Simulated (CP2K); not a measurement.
**AsF3 (arsenic trifluoride): r2SCAN/TZV2P-MOLOPT-SCAN-GTH (core potential)**

What is the energy change on altering one bond length of AsF3 (arsenic trifluoride) at r2SCAN/TZV2P-MOLOPT-SCAN-GTH (core potential)? 

The calculation is run with CP2K 2026.2.

**Measured values to compare with.**

NIST CCCBDB quotes, for the gas: dipole moment 2.59 D.

The runs below are set against these values where they give the same quantity.

## 1. The system as given

AsF3 has 4 atoms, charge 0, and is taken as a singlet. SMILES: `F[As](F)F`. The shape is that of a PBE0-D4/def2-TZVP optimisation.

Bond lengths: F1–As2 1.715 Å, As2–F3 1.715 Å, As2–F4 1.715 Å. Angles: F1–As2–F3 95.9°, F1–As2–F4 95.9°, F3–As2–F4 95.9°.

## 2. A single-point energy at r2SCAN/TZV2P-MOLOPT-SCAN-GTH (core potential)

The input, job.inp:

```
&GLOBAL
    PROJECT_NAME job
    RUN_TYPE ENERGY
    PRINT_LEVEL MEDIUM
&END GLOBAL

&FORCE_EVAL
    METHOD QUICKSTEP
    &DFT
        BASIS_SET_FILE_NAME BASIS_MOLOPT_UZH
        POTENTIAL_FILE_NAME POTENTIAL_UZH
        ! Quickstep
        &QS
            METHOD GPW
            EPS_DEFAULT 1.0E-10
        &END QS
        ! real-space grids
        &MGRID
            CUTOFF 550
            REL_CUTOFF 50
            NGRIDS 4
        &END MGRID
        ! cluster boundary conditions
        &POISSON
            PERIODIC NONE
            POISSON_SOLVER MULTIPOLE
        &END POISSON
        ! SCF settings
        &SCF
            SCF_GUESS ATOMIC
            EPS_SCF 1.0E-06
            MAX_SCF 150
            ADDED_MOS 3
            &DIAGONALIZATION
                ALGORITHM STANDARD
            &END DIAGONALIZATION
            &MIXING
                METHOD DIRECT_P_MIXING
                ALPHA 0.4
            &END MIXING
        &END SCF
        &XC
            &XC_FUNCTIONAL
                &MGGA_X_R2SCAN
                &END MGGA_X_R2SCAN
                &MGGA_C_R2SCAN
                &END MGGA_C_R2SCAN
            &END XC_FUNCTIONAL
        &END XC
        &PRINT
            &MOMENTS
                PERIODIC F
                REFERENCE COM
                MAX_MOMENT 1
            &END MOMENTS
            &MO ON
                ENERGIES T
                OCCUPATION_NUMBERS T
                NDIGITS 6
                &EACH
                    QS_SCF 0
                &END EACH
                ADD_LAST NUMERIC
            &END MO
            &HIRSHFELD OFF
            &END HIRSHFELD
        &END PRINT
    &END DFT
    ! atoms, cell and kinds
    &SUBSYS
        ! box in angstrom
        &CELL
            ABC 8.7 8.8 9.5
            PERIODIC NONE
        &END CELL
        &COORD
            UNIT bohr
            F     -0.8425722     0.7475568     2.5750353
            As    -0.8729590    -0.8640584    -0.2374063
            F      2.2751736    -1.6363705    -0.2130477
            F     -0.5596613     1.7528722    -2.1245813
        &END COORD
        &TOPOLOGY
            &CENTER_COORDINATES
            &END CENTER_COORDINATES
        &END TOPOLOGY
        &KIND F
            BASIS_SET TZV2P-MOLOPT-SCAN-GTH-q7
            POTENTIAL GTH-SCAN-q7
        &END KIND
        &KIND As
            BASIS_SET TZV2P-MOLOPT-SCAN-GTH-q5
            POTENTIAL GTH-SCAN-q5
        &END KIND
    &END SUBSYS
&END FORCE_EVAL
```

Started as:

```bash
OMP_NUM_THREADS=1 cp2k.psmp job.inp > job.out
```

What it wrote:

```text
CP2K| version string:                                       CP2K version 2026.2
[...]
 GLOBAL| Method name                                                        CP2K
[...]
 GLOBAL| Run type                                                         ENERGY
[...]
 DFT| Spin restricted Kohn-Sham (RKS) calculation                            RKS
 DFT| Multiplicity                                                             1
[...]
 DFT| Charge                                                                   0
[...]
 FUNCTIONAL| MGGA_X_R2SCAN:
[...]
 FUNCTIONAL| MGGA_C_R2SCAN:
[...]
 QS| Method:                                                                 GPW
[...]
 QS| Density cutoff [a.u.]:                                                275.0
[...]
 QS| Relative density cutoff [a.u.]:                                        25.0
[...]
                             - Atoms:                                          4
[...]
                             - Spherical basis functions:                    116
[...]
 Number of electrons:                                                         26
[...]
     1 P_Mix/Diag. 0.40E+00    2.1     0.87070604       -78.9490509635 -7.89E+01
[...]
    13 DIIS/Diag.  0.11E-05    2.3     0.00000068       -79.0368715923 -1.23E-09
  *** SCF run converged in    13 steps ***
[...]
  Overlap energy of the core charge distribution:               0.00000006916622
  Self energy of the core charge distribution:               -208.42882993584294
  Core Hamiltonian energy:                                     57.46158641588179
  Hartree energy:                                              87.50702330813382
  Exchange-correlation energy:                                -15.57665144966586
  Total energy:                                               -79.03687159232697
[...]
                     Mulliken Population Analysis
 #  Atom  Element  Kind  Atomic population                           Net charge
       1     F        1          7.296522                             -0.296522
       2     As       2          4.109287                              0.890713
       3     F        1          7.297906                             -0.297906
       4     F        1          7.296285                             -0.296285
 # Total charge                             26.000000                  0.000000
[...]
  Dipole moment [Debye]
    X= -0.1681070E+01 Y= -0.1679407E+01 Z= -0.4637347E+00  Total=      2.4210439
 ENERGY| Total FORCE_EVAL ( QS ) energy [hartree]            -79.036871592326975
[...]
```

It took 32 s on 1 thread of Arm Neoverse V1, shared host; peak memory 0.92 GiB.

## 3. The distorted shape at the same level

The input, molecule.xyz:

```xyz
4

F     -0.443458     0.523517     1.585896
As    -0.461950    -0.457240    -0.125630
F      1.203970    -0.865930    -0.112740
F     -0.296160     0.927580    -1.124280
```

The input, calc.inp:

```
&FORCE_EVAL
   METHOD QS
   &DFT
      BASIS_SET_FILE_NAME BASIS_MOLOPT_UZH
      POTENTIAL_FILE_NAME POTENTIAL_UZH
      # Quickstep
      &QS
         METHOD GPW
         EPS_DEFAULT 1.0E-10
      &END QS
      # plane-wave cutoff in Ry
      &MGRID
         CUTOFF 550
         REL_CUTOFF 50
         NGRIDS 4
      &END MGRID
      &POISSON
         PERIODIC NONE
         POISSON_SOLVER MULTIPOLE
      &END POISSON
      # SCF settings
      &SCF
         SCF_GUESS ATOMIC
         EPS_SCF 1.0E-06
         MAX_SCF 100
         ADDED_MOS 3
         &DIAGONALIZATION
            ALGORITHM STANDARD
         &END DIAGONALIZATION
         &MIXING
            METHOD BROYDEN_MIXING
            ALPHA 0.2
            NBUFFER 4
         &END MIXING
      &END SCF
      &XC
         &XC_FUNCTIONAL
            &MGGA_X_R2SCAN
            &END MGGA_X_R2SCAN
            &MGGA_C_R2SCAN
            &END MGGA_C_R2SCAN
         &END XC_FUNCTIONAL
      &END XC
      # extra output
      &PRINT
         &MOMENTS
            PERIODIC F
            REFERENCE COM
            MAX_MOMENT 1
         &END MOMENTS
         &MO ON
            ENERGIES T
            OCCUPATION_NUMBERS T
            NDIGITS 6
            &EACH
               QS_SCF 0
            &END EACH
            ADD_LAST NUMERIC
         &END MO
         &HIRSHFELD OFF
         &END HIRSHFELD
      &END PRINT
   &END DFT
   # structure
   &SUBSYS
      # vacuum box
      &CELL
         ABC 8.7 8.8 9.7
         PERIODIC NONE
      &END CELL
      &TOPOLOGY
         COORD_FILE_NAME molecule.xyz
         COORD_FILE_FORMAT XYZ
         &CENTER_COORDINATES
         &END CENTER_COORDINATES
      &END TOPOLOGY
      &KIND F
         BASIS_SET TZV2P-MOLOPT-SCAN-GTH-q7
         POTENTIAL GTH-SCAN-q7
      &END KIND
      &KIND As
         BASIS_SET TZV2P-MOLOPT-SCAN-GTH-q5
         POTENTIAL GTH-SCAN-q5
      &END KIND
   &END SUBSYS
&END FORCE_EVAL

&GLOBAL
   PROJECT_NAME calc
   RUN_TYPE ENERGY
   PRINT_LEVEL MEDIUM
&END GLOBAL
```

Started as:

```bash
OMP_NUM_THREADS=1 cp2k.psmp -i calc.inp -o calc.out
```

What it wrote:

```text
CP2K| version string:                                       CP2K version 2026.2
[...]
 GLOBAL| Method name                                                        CP2K
[...]
 GLOBAL| Run type                                                         ENERGY
[...]
 DFT| Spin restricted Kohn-Sham (RKS) calculation                            RKS
 DFT| Multiplicity                                                             1
[...]
 DFT| Charge                                                                   0
[...]
 FUNCTIONAL| MGGA_X_R2SCAN:
[...]
 FUNCTIONAL| MGGA_C_R2SCAN:
[...]
 QS| Method:                                                                 GPW
[...]
 QS| Density cutoff [a.u.]:                                                275.0
[...]
 QS| Relative density cutoff [a.u.]:                                        25.0
[...]
                             - Atoms:                                          4
[...]
                             - Spherical basis functions:                    116
[...]
 Number of electrons:                                                         26
[...]
     1 NoMix/Diag. 0.20E+00    2.2     0.92077243       -78.8550431624 -7.89E+01
[...]
    27 Broy./Diag. 0.20E+00    2.6     0.00000079       -79.0162267418  3.87E-06
  *** SCF run converged in    27 steps ***
[...]
  Overlap energy of the core charge distribution:               0.00000004617051
  Self energy of the core charge distribution:               -208.42882993584294
  Core Hamiltonian energy:                                     57.19021591573403
  Hartree energy:                                              87.71830317241303
  Exchange-correlation energy:                                -15.49591594028719
  Total energy:                                               -79.01622674181257
[...]
                     Mulliken Population Analysis
 #  Atom  Element  Kind  Atomic population                           Net charge
       1     F        1          7.422728                             -0.422728
       2     As       2          4.021308                              0.978692
       3     F        1          7.278661                             -0.278661
       4     F        1          7.277302                             -0.277302
 # Total charge                             26.000000                 -0.000000
[...]
  Dipole moment [Debye]
    X= -0.1594995E+01 Y= -0.2317850E+01 Z= -0.1720555E+01  Total=      3.2979907
 ENERGY| Total FORCE_EVAL ( QS ) energy [hartree]            -79.016226741812574
[...]
```

Wall time 69 s (1 thread of Arm Neoverse V1, shared host); peak memory 1.4 GiB.

## 4. What came out

Level: r2SCAN/TZV2P-MOLOPT-SCAN-GTH (core potential).

| quantity | value |
| --- | --- |
| first shape: total energy | -79.03687 Eh |
| first shape: dipole moment | 2.42 D |
| first shape: HOMO energy | -8.88 eV |
| first shape: LUMO energy | -1.66 eV |
| first shape: HOMO–LUMO gap | 7.22 eV |
| distorted shape: total energy | -79.01623 Eh |
| distorted shape: dipole moment | 3.30 D |
| distorted shape: HOMO energy | -9.05 eV |
| distorted shape: LUMO energy | -2.93 eV |
| distorted shape: HOMO–LUMO gap | 6.12 eV |
| energy change with the F1–As2 bond stretched from 1.715 to 1.973 Å | 0.562 eV |

**Reading.** With the F1–As2 bond stretched from 1.715 to 1.973 Å the energy rises by 0.56 eV (54.2 kJ/mol). The first shape isn't relaxed at this level, so the change isn't measured from a minimum. The measured dipole moment is 2.59 D (NIST CCCBDB); the computed value is 0.17 D (7 %) too low.
